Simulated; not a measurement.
**NaAsF6: one candidate structure**

Aim: relax NaAsF6 from this start, structure listed in a database for this formula (R-3, No. 148), and see where it ends.

Computed with an electronic-structure code (DFT PBE, scalar-relativistic, plane waves, PAW, unless a step's input says otherwise).

## (1) Starting point

Symmetry: R-3, No. 148, trigonal system. The conventional cell has a = 5.097 Å, b = 5.097 Å, c = 14.122 Å, α = 90.00°, β = 90.00°, γ = 120.00°. Around Na (site symmetry -3) lie 6 F at 2.28 Å. Around As (site symmetry -3) lie 6 F at 1.74 Å. Around F (site symmetry 1) lie 1 As at 1.74 Å and 1 Na at 2.28 Å.

Structure file:

```
Na As F
1.0
     2.54832    1.47127    4.70729
    -2.54832    1.47127    4.70729
     0.00000   -2.94254    4.70729
Na As F
1 1 6
Direct
  0.50000 0.50000 0.50000
  0.00000 0.00000 0.00000
  0.34813 0.07607 0.79001
  0.79001 0.34813 0.07607
  0.07607 0.79001 0.34813
  0.65187 0.92393 0.20999
  0.20999 0.65187 0.92393
  0.92393 0.20999 0.65187
```

## (2) A first look at the start

input.yaml reads:

```yaml
crystal:
  lattice:
    - [2.5483170259, 1.4712715209, 4.7072945667]
    - [-2.5483170259, 1.4712715209, 4.7072945667]
    - [0.0, -2.9425430418, 4.7072945667]
  atoms:
    - { symbol: Na, position: [0.5, 0.5, 0.5] }
    - { symbol: As, position: [0.0, 0.0, 0.0] }
    - { symbol: F, position: [0.34813051, 0.07607174, 0.79001228] }
    - { symbol: F, position: [0.79001228, 0.34813051, 0.07607174] }
    - { symbol: F, position: [0.07607174, 0.79001228, 0.34813051] }
    - { symbol: F, position: [0.65186949, 0.92392826, 0.20998772] }
    - { symbol: F, position: [0.20998772, 0.65186949, 0.92392826] }
    - { symbol: F, position: [0.92392826, 0.20998772, 0.65186949] }
basis:
  ecutwfc: 420
kpoints:
  mp_grid: { grid: [6, 6, 6] }
hamiltonian:
  xc: pbe
scf:
  occupations: { method: gaussian, width: 0.1 }
  lower_state_search: "off"
output:
  forces: true
  stress: true
  eigenvalues: true
```

On the command line:

```bash
> dft run input.yaml --threads 1 --pin off --max-ram 2560MiB --backend cpu --events-out ev --progress --plain --runs-dir out
```

Output, cut to the lines that bear on the results:

```text
Warning: RAYON_NUM_THREADS=1 ignored (pool sized by the plan → 1); use --threads N
[...]
Pseudopotentials: kind: paw
Pseudopotential: Na, paw, valence charge 9, recommended cutoff 420 eV (normal), Na.paw
Pseudopotential: As, paw, valence charge 15, recommended cutoff 420 eV (normal), As.paw
Pseudopotential: F, paw, valence charge 7, recommended cutoff 420 eV (normal), F.paw
Functional definition: PBE
[...]
Crystal: 8 atoms, lattice volume = 105.893 Å³
Basis set: ecut = 420 eV, 2097 PW (Γ), exchange–correlation on 80×80×80 points (8 copies of the dense FFT grid, shifted against one another)
Bands: 41, of which v1, the nominal top of the filled ones, is band 33 counted from 1 (32 counted from 0)
Symmetry: 6 space group operations
Space group: R-3 (ITA 148), of the structure as read, at distance tolerance 4.7e-5 Å
k-points: 40 of 216
[...]
SCF iter   1: F=—  HF=-11194.936549 eV  |F-HF|=—  |Δ(HF+E_count)|=         —  Δρ=1.28e-3  dr2=4.57e-4  ethr=1.77e-3  ⟨swp⟩=5.0  Hψ=7046  notcnv=0  defer=17
[...]
SCF iter   6: F=-11194.937114 eV  HF=-11194.937114 eV  |F-HF|=8.15e-8  |Δ(HF+E_count)|=   2.36e-7  Δρ=5.85e-6  dr2=2.00e-8  ethr=1.52e-10  ⟨swp⟩=9.0  Hψ=7500  notcnv=0
[...]
SCF converged after 6 iterations
Free energy (F): -11194.937114 eV
[...]
E sigma→0 (E₀):  -11194.937114 eV
Fermi energy:    2.792587 eV
[...]
--- Forces (eV/Å), atoms counted from 1 ---
  atom   1  Na     0.00000000     0.00000000     0.00000000
  atom   2  As     0.00000000     0.00000000     0.00000000
  atom   3  F      0.23442423     0.31525587     0.27699657
  atom   4  F     -0.39023171     0.04538940     0.27699657
  atom   5  F      0.15580748    -0.36064527     0.27699657
  atom   6  F     -0.23442423    -0.31525587    -0.27699657
  atom   7  F      0.39023171    -0.04538940    -0.27699657
  atom   8  F     -0.15580748     0.36064527    -0.27699657
[...]
--- Stress (GPa, compression-positive) ---
        5.147934      -0.000001       0.000000
        0.000001       5.147934      -0.000000
        0.000000       0.000000       5.154936
  P = ⅓ Tr σ = 5.1503 GPa (51.503 kbar)
--- Band table (eV; the first three rows and the last of 40) ---
[...]
```

Wall time 15 s (1 thread of Arm Neoverse N1, shared host); peak memory 0.43 GiB.

Read-out: pressure 5.2 GPa, largest force 0.48 eV/Å, gap on this mesh 5.72 eV. Stress or forces are large, so a loose relaxation on a coarse mesh comes first.

## (3) A loose first relaxation

Changes to input.yaml since step 2:

```diff
@@ -27 +27,6 @@
   eigenvalues: true
+relax:
+  adjacent_minimum: "off"
+  f_tol: 0.04
+  max_steps: 70
+  cell: { stress_tol: 0.4 }
```

On the command line:

```bash
> dft run input.yaml --threads 1 --pin off --max-ram 2560MiB --backend cpu --events-out ev --progress --plain --runs-dir out
```

Output:

```text
Warning: RAYON_NUM_THREADS=1 ignored (pool sized by the plan → 1); use --threads N
Engine: dft, aarch64-unknown-linux-gnu
Pseudopotentials: kind: paw
Pseudopotential: Na, paw, valence charge 9, recommended cutoff 420 eV (normal), Na.paw
Pseudopotential: As, paw, valence charge 15, recommended cutoff 420 eV (normal), As.paw
Pseudopotential: F, paw, valence charge 7, recommended cutoff 420 eV (normal), F.paw
Functional definition: PBE
  parameter kappa = 0.804
  parameter beta = 0.06672455060314922
  exchange = pbe_x(kappa = kappa, mu = beta*pi^2/3)
  correlation = pbe_c(beta = beta)
Crystal: 8 atoms, lattice volume = 105.893 Å³
Basis set: ecut = 420 eV, 2097 PW (Γ), exchange–correlation on 80×80×80 points (8 copies of the dense FFT grid, shifted against one another)
Bands: 41, of which v1, the nominal top of the filled ones, is band 33 counted from 1 (32 counted from 0)
Symmetry: 6 space group operations
Space group: R-3 (ITA 148), of the structure as read, at distance tolerance 4.7e-5 Å
k-points: 40 of 216
Non-local potential: Na, projectors of the file, l = 0: 3, l = 1: 2, l = 2: 1
Non-local potential: As, projectors of the file, l = 0: 2, l = 1: 2, l = 2: 3, l = 3: 1
Non-local potential: F, projectors of the file, l = 0: 2, l = 1: 2, l = 2: 1
PAW form: soft (Blöchl's): semilocal exchange-correlation on the pseudo side does not see the compensation charge
PAW one-centre angular grid: Na, 110 points (default); XC on 64 Gauss nodes
PAW one-centre angular grid: As, 590 points (default); XC on 64 Gauss nodes
PAW one-centre angular grid: F, 110 points (default); XC on 64 Gauss nodes
Initial density: superposition of atomic densities (neutral atoms: chi_scale 0, normalization atom), corrected by the library's trained network
Initial wavefunctions: pseudopotential atomic-orbital guess
Functional: x = pbe(κ = 0.804, μ = 0.2195149727645171), c = pbe(β = 0.06672455060314922)
SCF iter   1: F=—  HF=-11194.936549 eV  |F-HF|=—  |Δ(HF+E_count)|=         —  Δρ=1.28e-3  dr2=4.57e-4  ethr=1.77e-3  ⟨swp⟩=5.0  Hψ=7046  notcnv=0  defer=17
preconditioner: auto → Resta (q_TF=auto, 2.522 Å⁻¹)  ε∞=2.7  [insulator: Δε(μ)=5.728 eV  Ē_g=20.226 eV  σ=0.100 eV  W_gap=1.00  n_scr=26 (ndim 8)  ℏωp=26.5 eV  f_vac=0.267  D(μ)=0.00/eV (n_scr^D=0)  ε∞_Penn≈2.7]
SCF iter   2: F=—  HF=-11194.936760 eV  |F-HF|=—  |Δ(HF+E_count)|=   2.11e-4  Δρ=6.44e-4  dr2=1.37e-4  ethr=6.93e-7  ⟨swp⟩=2.0  Hψ=2858  notcnv=0  defer=74
SCF iter   3: F=—  HF=-11194.937115 eV  |F-HF|=—  |Δ(HF+E_count)|=   3.54e-4  Δρ=1.51e-4  dr2=1.61e-5  ethr=2.08e-7  ⟨swp⟩=2.0  Hψ=2689  notcnv=0  defer=74
SCF iter   4: F=—  HF=-11194.937112 eV  |F-HF|=—  |Δ(HF+E_count)|=   3.14e-6  Δρ=5.08e-5  dr2=2.53e-6  ethr=2.44e-8  ⟨swp⟩=2.0  Hψ=2793  notcnv=0  defer=74
SCF iter   5: F=—  HF=-11194.937114 eV  |F-HF|=—  |Δ(HF+E_count)|=   2.08e-6  Δρ=1.85e-5  dr2=3.31e-7  ethr=3.83e-9  ⟨swp⟩=2.0  Hψ=2793  notcnv=0  defer=74
SCF iter   6: F=-11194.937114 eV  HF=-11194.937114 eV  |F-HF|=8.15e-8  |Δ(HF+E_count)|=   2.36e-7  Δρ=5.85e-6  dr2=2.00e-8  ethr=1.52e-10  ⟨swp⟩=9.2  Hψ=7944  notcnv=0
SCF 1 converged in 6 iterations: F = -11194.937114 eV  dr2 = 2.00e-8
relax step   1: F+E_penalty+E_count = -11194.93711377 eV  Δ(F+E_penalty+E_count) = +0.000e0 eV  max|allowed force component| = 3.902e-1 eV/Å  Δτ_max = 0.0000 Å  P = +5.150 GPa  Ω = 105.893 Å³  (6 SCF iters, dr2 threshold 1.00e-7 eV, accepted)
Crystal: 8 atoms, lattice volume = 111.462 Å³
Basis set: ecut = 420 eV, 2193 PW (Γ), exchange–correlation on 80×80×80 points (8 copies of the dense FFT grid, shifted against one another)
Initial density: handed on by an earlier stage of this run
Initial wavefunctions: those handed on with the density
iter 1 solved again at ethr=4.30e-5 eV; its pass at ethr=3.10e-3 eV (dr2=2.84e-2 eV) is discarded
SCF iter   1: F=—  HF=-11194.994393 eV  |F-HF|=—  |Δ(HF+E_count)|=         —  Δρ=1.05e-2  dr2=2.84e-2  ethr=4.30e-5  ⟨swp⟩=1.9  Hψ=8566  notcnv=0
preconditioner: auto → Resta (q_TF=auto, 2.500 Å⁻¹)  ε∞=2.7  [insulator: Δε(μ)=5.541 eV  Ē_g=19.885 eV  σ=0.100 eV  W_gap=1.00  n_scr=26 (ndim 8)  ℏωp=25.8 eV  f_vac=0.300  D(μ)=0.00/eV (n_scr^D=0)  ε∞_Penn≈2.7]
SCF iter   2: F=—  HF=-11194.990757 eV  |F-HF|=—  |Δ(HF+E_count)|=   3.64e-3  Δρ=5.23e-3  dr2=8.04e-3  ethr=4.30e-5  ⟨swp⟩=2.0  Hψ=1760  notcnv=0
SCF iter   3: F=—  HF=-11194.989803 eV  |F-HF|=—  |Δ(HF+E_count)|=   9.54e-4  Δρ=5.30e-4  dr2=4.31e-4  ethr=1.22e-5  ⟨swp⟩=3.0  Hψ=2880  notcnv=0
SCF iter   4: F=—  HF=-11194.989575 eV  |F-HF|=—  |Δ(HF+E_count)|=   2.28e-4  Δρ=2.31e-4  dr2=7.70e-5  ethr=6.52e-7  ⟨swp⟩=2.0  Hψ=2560  notcnv=0
SCF iter   5: F=—  HF=-11194.989562 eV  |F-HF|=—  |Δ(HF+E_count)|=   1.25e-5  Δρ=1.41e-4  dr2=1.27e-5  ethr=1.17e-7  ⟨swp⟩=2.0  Hψ=2920  notcnv=0
SCF iter   6: F=—  HF=-11194.989561 eV  |F-HF|=—  |Δ(HF+E_count)|=   1.27e-6  Δρ=4.50e-5  dr2=1.32e-6  ethr=1.92e-8  ⟨swp⟩=2.0  Hψ=2551  notcnv=0
SCF iter   7: F=-11194.989561 eV  HF=-11194.989561 eV  |F-HF|=2.21e-8  |Δ(HF+E_count)|=   1.83e-7  Δρ=9.21e-6  dr2=6.53e-8  ethr=1.21e-9  ⟨swp⟩=6.1  Hψ=7009  notcnv=0
SCF 2 converged in 7 iterations: F = -11194.989561 eV  dr2 = 6.53e-8
relax step   2: F+E_penalty+E_count = -11194.98956109 eV  Δ(F+E_penalty+E_count) = -5.245e-2 eV  max|allowed force component| = 1.758e-1 eV/Å  Δτ_max = 0.0432 Å  P = +2.033 GPa  Ω = 111.462 Å³  energy of the carried Pulay correction = -2.345e-2 eV  (7 SCF iters, dr2 threshold 8.00e-7 eV, accepted)
Crystal: 8 atoms, lattice volume = 114.492 Å³
Basis set: ecut = 420 eV, 2237 PW (Γ), exchange–correlation on 80×80×80 points (8 copies of the dense FFT grid, shifted against one another)
iter 1 solved again at ethr=9.49e-6 eV; its pass at ethr=3.10e-3 eV (dr2=6.26e-3 eV) is discarded
SCF iter   1: F=—  HF=-11194.992467 eV  |F-HF|=—  |Δ(HF+E_count)|=         —  Δρ=4.12e-3  dr2=6.16e-3  ethr=9.49e-6  ⟨swp⟩=2.0  Hψ=7396  notcnv=0
preconditioner: auto → Resta (q_TF=auto, 2.489 Å⁻¹)  ε∞=2.7  [insulator: Δε(μ)=5.363 eV  Ē_g=19.700 eV  σ=0.100 eV  W_gap=1.00  n_scr=26 (ndim 8)  ℏωp=25.5 eV  f_vac=0.307  D(μ)=0.00/eV (n_scr^D=0)  ε∞_Penn≈2.7]
SCF iter   2: F=—  HF=-11194.991193 eV  |F-HF|=—  |Δ(HF+E_count)|=   1.27e-3  Δρ=2.04e-3  dr2=1.77e-3  ethr=9.33e-6  ⟨swp⟩=3.0  Hψ=2936  notcnv=0
SCF iter   3: F=—  HF=-11194.990783 eV  |F-HF|=—  |Δ(HF+E_count)|=   4.10e-4  Δρ=3.24e-4  dr2=1.48e-4  ethr=2.68e-6  ⟨swp⟩=2.0  Hψ=2569  notcnv=0
SCF iter   4: F=—  HF=-11194.990721 eV  |F-HF|=—  |Δ(HF+E_count)|=   6.21e-5  Δρ=1.20e-4  dr2=1.38e-5  ethr=2.24e-7  ⟨swp⟩=2.0  Hψ=2920  notcnv=0
SCF iter   5: F=—  HF=-11194.990719 eV  |F-HF|=—  |Δ(HF+E_count)|=   1.59e-6  Δρ=4.59e-5  dr2=1.42e-6  ethr=2.08e-8  ⟨swp⟩=2.0  Hψ=2849  notcnv=0
SCF iter   6: F=-11194.990719 eV  HF=-11194.990719 eV  |F-HF|=2.06e-8  |Δ(HF+E_count)|=   1.93e-8  Δρ=1.17e-5  dr2=1.12e-7  ethr=1.21e-9  ⟨swp⟩=6.2  Hψ=7075  notcnv=0
SCF 3 converged in 6 iterations: F = -11194.990719 eV  dr2 = 1.12e-7
relax step   3: F+E_penalty+E_count = -11194.99071901 eV  Δ(F+E_penalty+E_count) = -1.158e-3 eV  max|allowed force component| = 1.879e-2 eV/Å  Δτ_max = 0.0151 Å  P = +0.122 GPa  Ω = 114.492 Å³  energy of the carried Pulay correction = -3.571e-2 eV  (6 SCF iters, dr2 threshold 8.00e-7 eV, accepted)
[... 10 lines left out ...]
relax step   4: F+E_penalty+E_count = -11194.99252469 eV  Δ(F+E_penalty+E_count) = -1.806e-3 eV  max|allowed force component| = 1.244e-2 eV/Å  Δτ_max = 0.0108 Å  P = +0.053 GPa  Ω = 114.270 Å³  energy of the carried Pulay correction = -3.482e-2 eV  (6 SCF iters, accepted)
[... 10 lines left out ...]
relax step   5: F+E_penalty+E_count = -11195.05108550 eV  Δ(F+E_penalty+E_count) = -5.856e-2 eV  max|allowed force component| = 1.240e-2 eV/Å  Δτ_max = 0.0000 Å  P = +1.027 GPa  Ω = 114.270 Å³  stress off target by 1.10e0 GPa  SCF on the basis re-selected at this cell (its energy is not comparable with the rows above)  (6 SCF iters)
[... 12 lines left out ...]
relax step   6: F+E_penalty+E_count = -11195.05017292 eV  Δ(F+E_penalty+E_count) = +9.126e-4 eV  max|allowed force component| = 7.132e-3 eV/Å  Δτ_max = 0.0330 Å  P = +0.453 GPa  Ω = 117.848 Å³  energy of the carried Pulay correction = -1.657e-2 eV  (6 SCF iters, dr2 threshold 8.00e-7 eV, accepted)
[... 12 lines left out ...]
relax step   7: F+E_penalty+E_count = -11195.03388119 eV  Δ(F+E_penalty+E_count) = +1.629e-2 eV  max|allowed force component| = 1.576e-2 eV/Å  Δτ_max = 0.0471 Å  P = -0.082 GPa  Ω = 121.442 Å³  energy of the carried Pulay correction = -3.783e-2 eV  (7 SCF iters, dr2 threshold 6.29e-7 eV, accepted)
iter 1 solved again at ethr=2.37e-7 eV; its pass at ethr=3.10e-3 eV (dr2=1.57e-4 eV) is discarded
SCF iter   1: F=—  HF=-11195.071399 eV  |F-HF|=—  |Δ(HF+E_count)|=         —  Δρ=9.32e-4  dr2=1.38e-4  ethr=2.37e-7  ⟨swp⟩=2.4  Hψ=10339  notcnv=0
preconditioner: auto → Resta (q_TF=auto, 2.465 Å⁻¹)  ε∞=2.6  [insulator: Δε(μ)=5.289 eV  Ē_g=19.487 eV  σ=0.100 eV  W_gap=1.00  n_scr=26 (ndim 8)  ℏωp=24.8 eV  f_vac=0.336  D(μ)=0.00/eV (n_scr^D=0)  ε∞_Penn≈2.6]
SCF iter   2: F=—  HF=-11195.075609 eV  |F-HF|=—  |Δ(HF+E_count)|=   4.21e-3  Δρ=4.01e-4  dr2=3.03e-5  ethr=2.10e-7  ⟨swp⟩=2.0  Hψ=2695  notcnv=0
SCF iter   3: F=—  HF=-11195.077079 eV  |F-HF|=—  |Δ(HF+E_count)|=   1.47e-3  Δρ=1.61e-4  dr2=3.40e-6  ethr=4.59e-8  ⟨swp⟩=2.0  Hψ=2059  notcnv=0
SCF iter   4: F=—  HF=-11195.077333 eV  |F-HF|=—  |Δ(HF+E_count)|=   2.54e-4  Δρ=7.77e-6  dr2=2.13e-8  ethr=5.16e-9  ⟨swp⟩=2.0  Hψ=2920  notcnv=0
SCF iter   5: F=—  HF=-11195.077333 eV  |F-HF|=—  |Δ(HF+E_count)|=   1.83e-8  Δρ=2.74e-6  dr2=7.03e-9  ethr=7.76e-12  ⟨swp⟩=5.8  Hψ=6880  notcnv=0
SCF iter   6: F=-11195.077333 eV  HF=-11195.077333 eV  |F-HF|=6.49e-10  |Δ(HF+E_count)|=   5.31e-9  Δρ=6.12e-7  dr2=3.65e-10  ethr=7.76e-12  ⟨swp⟩=4.2  Hψ=5151  notcnv=0
SCF 8 converged in 6 iterations: F = -11195.077333 eV  dr2 = 3.65e-10
relax step   8: F+E_penalty+E_count = -11195.07733260 eV  Δ(F+E_penalty+E_count) = -4.345e-2 eV  max|allowed force component| = 1.332e-2 eV/Å  Δτ_max = 0.0000 Å  P = +0.157 GPa  Ω = 121.442 Å³  stress off target by 2.28e-1 GPa  SCF on the basis re-selected at this cell (its energy is not comparable with the rows above)  (6 SCF iters)
basis re-selected at this cell: Δ(F+E_penalty+E_count) = -4.345e-2 eV, ΔP = +0.239 GPa vs the last step (what re-selecting the basis moved, of the pressure what is left beyond the Pulay correction that the steps carried, after the strain that the cell walked since its last selection, with what the two solves' SCF thresholds leave and, on support functions, any second-order correction that the steps lacked; it is no measure of the basis error at this ecutwfc). This SCF's stress stands 2.28e-1 GPa from its target on what of the cell is left free (relax.cell.stress_tol is 4.00e-1 GPa) and its largest allowed force component is 1.33e-2 eV/Å (relax.f_tol is 4.00e-2 eV/Å): within both
SCF converged after 6 iterations
Free energy (F): -11195.077333 eV
Harris-Foulkes:  -11195.077333 eV  (|F-HF|=6.49e-10)
Internal energy: -11195.077333 eV  (E = F + TS)
E sigma→0 (E₀):  -11195.077333 eV
Fermi energy:    1.384682 eV
--- Per-component energies (eV) ---
  E_band       = -954.918611
  E_kinetic    = 1461.439505
  E_local      = -8529.880336  (includes V_loc(G=0)·N_el)
  E_nonlocal   = -106.592125
  E_hartree    = 3589.405851
  E_xc         = -593.105697
  E_vxc        = -738.579230  (∫ρ·V_xc dr)
  E_paw        = -3311.286548  (= ΣΔE_a)
  E_vpaw       = -220.131443  (= ΣTr[D̂ρ^β])
  E_aug_tail   = 0.012406  (compensation charges beyond the density's cutoff)
  E_ewald      = -3705.070388
  E_smearing   = -0.000000  (= −TS)
  E_closure    = -0.000000  (closes the sum)
  Σ components = -11195.077333   (vs F -11195.077333, Δ=0.00e0)
--- Forces (eV/Å), atoms counted from 1 ---
  atom   1  Na    -0.00000000     0.00000000    -0.00000000
  atom   2  As     0.00000000     0.00000000    -0.00000000
  atom   3  F     -0.00690043    -0.01139325    -0.00309883
  atom   4  F      0.01331706    -0.00027932    -0.00309883
  atom   5  F     -0.00641663     0.01167257    -0.00309883
  atom   6  F      0.00690043     0.01139325     0.00309883
  atom   7  F     -0.01331706     0.00027932     0.00309883
  atom   8  F      0.00641663    -0.01167257     0.00309883
  max |Σ_I F_I| component: 3.47e-18 eV/Å
--- Stress (GPa, compression-positive) ---
        0.228440      -0.000000       0.000000
        0.000000       0.228440       0.000000
        0.000000       0.000000       0.012917
  P = ⅓ Tr σ = 0.1566 GPa (1.566 kbar)
--- Band table (eV; the first three rows and the last of 40) ---
  k-point 0: bands = ["-48.0176", "-36.2339", "-36.2339", "-36.0980", "-36.0980", "-36.0957", "-23.2696", "-21.8282", "-21.7993", "-21.7993", "-21.0611", "-21.0611", "-19.9073", "-19.9073", "-19.8951", "-9.5589", "-5.5958", "-5.5958", "-5.5182", "-3.4569", "-3.3412", "-3.3412", "-2.9716", "-2.9716", "-2.1182", "-1.9504", "-1.9504", "-1.8752", "-1.7818", "-1.7818", "-1.4539", "-1.2765", "-1.2765", "4.0276", "8.6311", "10.1901", "10.5727", "10.5727", "12.7160", "13.4525", "14.1427"]
  k-point 1: bands = ["-48.0176", "-36.2339", "-36.2338", "-36.0980", "-36.0980", "-36.0957", "-23.2608", "-21.8216", "-21.8062", "-21.7944", "-21.0771", "-21.0734", "-19.9114", "-19.9000", "-19.8887", "-9.5290", "-5.6125", "-5.5722", "-5.5168", "-3.4043", "-3.3514", "-3.2811", "-2.9978", "-2.9860", "-2.0970", "-2.0378", "-1.9777", "-1.9089", "-1.8634", "-1.8027", "-1.4096", "-1.2761", "-1.2720", "4.2101", "8.5938", "10.3294", "10.4530", "10.6946", "12.3038", "13.4512", "13.5582"]
  k-point 2: bands = ["-48.0176", "-36.2339", "-36.2338", "-36.0980", "-36.0980", "-36.0957", "-23.2431", "-21.8294", "-21.8001", "-21.7828", "-21.1097", "-21.0979", "-19.9209", "-19.8860", "-19.8749", "-9.4679", "-5.6581", "-5.5329", "-5.4887", "-3.4100", "-3.2806", "-3.1601", "-3.0305", "-2.9674", "-2.3066", "-2.1353", "-2.0193", "-1.9929", "-1.8790", "-1.8271", "-1.3395", "-1.2760", "-1.2727", "4.5717", "8.6162", "10.2008", "10.6028", "10.6721", "11.9113", "13.0915", "13.2226"]
  k-point 39: bands = ["-48.0176", "-36.2338", "-36.2338", "-36.0980", "-36.0980", "-36.0957", "-23.2496", "-21.8450", "-21.7749", "-21.7749", "-21.1113", "-21.1113", "-19.9170", "-19.8802", "-19.8802", "-9.4297", "-5.5876", "-5.5418", "-5.5418", "-3.3116", "-3.3116", "-3.2751", "-2.9145", "-2.9145", "-2.3997", "-2.1473", "-2.1214", "-2.1214", "-1.8096", "-1.8096", "-1.3996", "-1.2875", "-1.2875", "4.7431", "8.3441", "10.1536", "10.8399", "10.8399", "12.0222", "13.1226", "13.5218"]
--- Relaxed structure (6 steps of the walk, 6 accepted, 2 SCFs on fresh bases) ---
  F+E_penalty+E_count = -11195.07733260 eV   max|allowed force component| = 1.332e-2 eV/Å   (the final SCF, on the basis selected at the relaxed cell)
  cell:  # Å, volume = 121.4418 Å³
    - [2.694185248173288, 1.5554885782795662, 4.8297274739448355]
    - [-2.694185248173288, 1.5554885782795662, 4.8297274739448355]
    - [3.184147844544539e-17, -3.1109771565591324, 4.8297274739448355]
  atoms:
    - { symbol: Na, position: [0.5, 0.5, 0.5] }
    - { symbol: As, position: [2.3247464038306477e-19, 6.229139215135788e-20, -2.9476603253442265e-19] }
    - { symbol: F, position: [0.3220176519981537, 0.09975211889728042, 0.7895679013205801] }
    - { symbol: F, position: [0.7895679013205801, 0.3220176519981538, 0.09975211889728047] }
    - { symbol: F, position: [0.09975211889728042, 0.7895679013205801, 0.3220176519981537] }
    - { symbol: F, position: [0.6779823480018462, 0.9002478811027195, 0.2104320986794198] }
    - { symbol: F, position: [0.2104320986794198, 0.6779823480018463, 0.9002478811027195] }
    - { symbol: F, position: [0.9002478811027195, 0.2104320986794197, 0.6779823480018463] }
```

It took 2.6 min on 1 thread of Arm Neoverse N1, shared host; peak memory 0.47 GiB.

The steps of the relaxation:

```csv
step,E - E(step 1) (eV/cell),largest force component (eV/Å),pressure (GPa),volume (Å³)
1,0.0000,0.3902,5.15,105.89
2,-0.0524,0.1758,2.03,111.46
3,-0.0536,0.0188,0.12,114.49
4,-0.0554,0.0124,0.05,114.27
5,-0.1140,0.0124,1.03,114.27
6,-0.1131,0.0071,0.45,117.85
7,-0.0968,0.0158,-0.08,121.44
8,-0.1402,0.0133,0.16,121.44
```

Step 1 is the start. Steps 5, 8 each repeat the geometry before them on a plane-wave basis chosen anew, so the energy can jump there without any move. The walk judges its steps with a correction for the finite basis (Pulay term) that this column leaves out, so accepted steps can climb here and lower ones be refused.

Lengths and angles in the start's conventional setting:

|  | before | after | change |
| --- | --- | --- | --- |
| a (Å) | 5.097 | 5.388 | +5.7 % |
| b (Å) | 5.097 | 5.388 | +5.7 % |
| c (Å) | 14.122 | 14.489 | +2.6 % |
| volume (Å³/atom) | 13.24 | 15.18 | +14.7 % |
| shortest distance (Å) | 1.744 | 1.766 | +1.3 % |
| space group (0.01 Å) | R-3 | R-3 | same |

The run keeps the 6 symmetry operations of the start, so it could not have lowered the symmetry.

[end of part 1 of 2]
